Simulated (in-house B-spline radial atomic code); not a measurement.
# Es²⁺: highest level by several methods

In exact Kohn-Sham theory the highest occupied level equals minus the energy to remove an electron. How near do common methods come for Es²⁺?

The numbers are computed with in-house B-spline radial atomic code version 1 (Dirac-Coulomb, several functionals; spherical all-electron atom at the radial basis limit), except any that are marked as measured or tabulated.

## Step 1: The system

- element: einsteinium (Z = 99)
- charge: +2
- electrons: 97
- configuration: [Rn] 5f11
- nucleus: Fermi, rms radius 5.850 fm

Outer shells as boxes (Hund's rule):

[Rn] 5f11
```
[Rn] core
5f [↑↓][↑↓][↑↓][↑↓][↑ ][↑ ][↑ ]
```

The boxes only draw the filling; these runs are spin-restricted and spherical.

## Step 2: relativistic LDA

The run's settings:

```ini
Z = 99
electrons = 97.0
configuration = [Rn] 5f11
hamiltonian = dirac
method = lda_x_rel,vwn
spin_polarised = False
nucleus = fermi
rms_radius = 5.850476623640732
mass_number = 252
atomic_mass = 252.082979173
speed_of_light = 137.035999084
```

Results of the run (chosen fields of its result record, rounded):

```text
{
  "status": "converged",
  "scf [iteration, energy, orbital gradient]": [
    [1, -33847.1664135, 3.1],
    [2, -33853.4189616, 0.632],
    [3, -33862.6840604, 0.156],
    [4, -33863.0943943, 0.045],
    [5, -33863.1172818, 0.0247],
    [6, -33863.1187522, 0.0217],
    [7, -33863.1385809, 0.00342],
    [8, -33863.138677, 0.000427],
    [9, -33863.1386838, 1.91e-05],
    [10, -33863.1386838, 4.13e-07]
  ],
  "energy [hartree]": {"total": -33863.1386838, "kinetic": 43042.5830114, "nuclear": -88929.7663109, "coulomb": 12466.8655947, "xc": -442.820979053},
  "qed [hartree]": {"self_energy": 46.50898, "uehling": -13.04734, "wichmann_kroll": 0.7514904},
  "recoil [hartree]": 0.04024589,
  "orbitals [hartree, bohr; first row names the columns]": [
    ["name", "occ", "eps", "<r>", "<r^2>", "<1/r>", "r_max", "density_at_nucleus", "small_component", "self_energy", "hyperfine_A/g_I (MHz)"],
    ["1s1/2", 2.0, -5051.5843, 0.012273, 0.00021385, 139.66, 0.0071147, 3717000.0, 0.15014, 17.282, 645450000.0],
    ["2s1/2", 2.0, -971.95443, 0.050583, 0.003107, 35.948, 0.043497, 682570.0, 0.035968, 3.0257, 108950000.0],
    ["2p1/2", 2.0, -941.18249, 0.040486, 0.0021003, 35.961, 0.030326, 93321.0, 0.036199, 0.5465, 37728000.0],
    ["2p3/2", 4.0, -740.74711, 0.051648, 0.0032538, 24.738, 0.040164, "-", 0.029658, 0.39828, 2033300.0],
    ["3s1/2", 2.0, -251.546, 0.13207, 0.020137, 12.976, 0.1232, 165420.0, 0.012494, 0.72263, 26053000.0],
    ["3p1/2", 2.0, -237.18392, 0.1234, 0.017911, 12.9, 0.11338, 25549.0, 0.012482, 0.15907, 9350600.0],
    ["3p3/2", 4.0, -190.04716, 0.14336, 0.023921, 9.9107, 0.13275, "-", 0.010537, 0.11507, 502650.0],
    ["3d3/2", 4.0, -167.40359, 0.12297, 0.017749, 9.8238, 0.10132, "-", 0.01045, 0.0011571, 268190.0],
    ["3d5/2", 6.0, -158.20773, 0.12874, 0.019327, 9.2669, 0.10636, "-", 0.0099874, 0.020517, 98142.0],
    ["4s1/2", 2.0, -67.070084, 0.285, 0.091889, 5.5759, 0.27299, 46499.0, 0.0046724, 0.20177, 7298800.0],
    ["4p1/2", 2.0, -60.381251, 0.28185, 0.090622, 5.4721, 0.26799, 7203.4, 0.0045785, 0.043151, 2578400.0],
    ["4p3/2", 4.0, -47.624067, 0.32021, 0.11648, 4.4423, 0.30476, "-", 0.0038222, 0.030888, 136920.0],
    ["4d3/2", 4.0, -37.020384, 0.31381, 0.11344, 4.2749, 0.2911, "-", 0.0036148, 0.00096886, 68090.0],
    ["4d5/2", 6.0, -34.727305, 0.32487, 0.12134, 4.0778, 0.30134, "-", 0.00344, 0.0056362, 24739.0],
    ["5s1/2", 2.0, -15.738232, 0.57999, 0.37644, 2.5335, 0.55576, 12825.0, 0.001619, 0.055548, 2011200.0],
    ["5p1/2", 2.0, -12.978672, 0.59753, 0.40136, 2.4235, 0.56704, 1898.4, 0.0015176, 0.011264, 675570.0],
    ["5p3/2", 4.0, -9.6815913, 0.67864, 0.51734, 2.0274, 0.64073, "-", 0.0012322, 0.0078825, 35069.0],
    ["4f5/2", 6.0, -20.679146, 0.30776, 0.11017, 3.8412, 0.25142, "-", 0.0031044, -0.0011239, 12943.0],
    ["4f7/2", 8.0, -20.043346, 0.31306, 0.11384, 3.7671, 0.25583, "-", 0.0030323, 0.00092508, 6815.4],
    ["5d3/2", 4.0, -5.6316586, 0.7433, 0.62797, 1.8094, 0.67895, "-", 0.0010173, 0.00024245, 14807.0],
    ["5d5/2", 6.0, -5.1399331, 0.7714, 0.67641, 1.7295, 0.70232, "-", 0.00095371, 0.0012288, 5299.0],
    ["6s1/2", 2.0, -2.647016, 1.2843, 1.8454, 1.0488, 1.1693, 2530.3, 0.0003863, 0.010954, 396710.0],
    ["6p1/2", 2.0, -1.8312815, 1.4315, 2.3085, 0.92888, 1.2673, 312.81, 0.00030776, 0.0018514, 111190.0],
    ["6p3/2", 4.0, -1.3270727, 1.7027, 3.2695, 0.75673, 1.486, "-", 0.00021436, 0.0011114, 4951.0],
    ["5f5/2", 4.7143, -0.7446094, 1.124, 1.5595, 1.1978, 0.84018, "-", 0.00049425, -0.00012186, 1424.0],
    ["5f7/2", 6.2857, -0.67833879, 1.1662, 1.6904, 1.1579, 0.85831, "-", 0.00046624, 9.9154e-05, 721.36]
  ],
  "sum_r [bohr^k]": {"-1": 898.5457, "1": 50.27509, "2": 53.52575},
  "density_at_nucleus [bohr^-3]": 9510184.0
}
```

Wall time 1.8 s (1 thread, shared host).

## Step 3: PBE, a GGA

Settings: those of step 2 with these lines changed.

```diff
@@ -4,3 +4,3 @@
 hamiltonian = dirac
-method = lda_x_rel,vwn
+method = pbe,pbe
 spin_polarised = False
```

Main fields:

```text
{
  "status": "converged",
  "iterations": 10,
  "energy [hartree]": {"total": -33968.8869131, "kinetic": 43411.5142206, "nuclear": -89321.087551, "coulomb": 12490.3697135, "xc": -549.68329635},
  "breit [hartree]": {"gaunt": 55.17383, "retardation": -5.763204, "frequency_dependence": -1.421527},
  "qed [hartree]": {"self_energy": 47.07692, "uehling": -13.242, "wichmann_kroll": 0.7611821},
  "recoil [hartree]": 0.04023655,
  "total_with_corrections [hartree]": -33886.2614769,
  "orbitals [hartree, bohr; first row names the columns]": [
    ["name", "occ", "eps", "<r>"],
    ["1s1/2", 2.0, -5093.507, 0.012204],
    ["2s1/2", 2.0, -979.24915, 0.050317],
    ["2p1/2", 2.0, -948.1273, 0.040247],
    ["2p3/2", 4.0, -744.20606, 0.05148],
    ["3s1/2", 2.0, -253.21085, 0.1315],
    ["3p1/2", 2.0, -238.66343, 0.12287],
    ["3p3/2", 4.0, -190.78088, 0.14297],
    ["3d3/2", 4.0, -167.80188, 0.12272],
    ["3d5/2", 6.0, -158.52924, 0.12852],
    ["4s1/2", 2.0, -67.525012, 0.2839],
    ["4p1/2", 2.0, -60.752141, 0.28085],
    ["4p3/2", 4.0, -47.814364, 0.31928],
    ["4d3/2", 4.0, -37.088646, 0.31324],
    ["4d5/2", 6.0, -34.778456, 0.3243],
    ["5s1/2", 2.0, -15.818798, 0.57875],
    ["5p1/2", 2.0, -13.034034, 0.59647],
    ["5p3/2", 4.0, -9.7167248, 0.67752],
    ["4f5/2", 6.0, -20.646054, 0.30757],
    ["4f7/2", 8.0, -20.008587, 0.31287],
    ["5d3/2", 4.0, -5.6328868, 0.74284],
    ["5d5/2", 6.0, -5.1410727, 0.77079],
    ["6s1/2", 2.0, -2.6500396, 1.2807],
    ["6p1/2", 2.0, -1.8277705, 1.4275],
    ["6p3/2", 4.0, -1.3195304, 1.6984],
    ["5f5/2", 4.7143, -0.72935476, 1.1257],
    ["5f7/2", 6.2857, -0.66340748, 1.1684]
  ],
  "sum_r [bohr^k]": {"-1": 902.5036, "1": 50.22565, "2": 53.4595}
}
```

Run time: 2.1 s. Hardware: 1 thread, shared host.

## Step 4: All methods side by side

| method | rung | total energy (hartree) | −ε highest (eV) | −ε less tabulated (eV) |
| --- | --- | --- | --- | --- |
| relativistic LDA | LDA | -33863.1387 | 18.459 (5f7/2) | -4.241 |
| PBE | GGA | -33968.8869 | 18.052 (5f7/2) | -4.648 |

The tabulated ionisation energy is 22.7 ± 0.4 eV (semi-empirical; NIST Atomic Spectra Database). relativistic LDA comes nearest (-4.241 eV) and PBE is farthest (-4.648 eV, 20 %). Open shells are averaged spherically here, while tables refer to the lowest levels. Every semilocal functional puts the level too high: its potential dies off too fast far from the nucleus, because each electron partly repels itself. A difference of total energies usually does far better than −ε.

Members of this set that are not shown: 1 used exact exchange with fractional occupations of an open shell, which is unsound here.

Cost against accuracy (CPU time on one thread of a shared host; * marks runs that also wrote radial tables):

| method | CPU time | miss (eV) |
| --- | --- | --- |
| relativistic LDA | 1.8 s | -4.241 |
| PBE | 2.1 s | -4.648 |
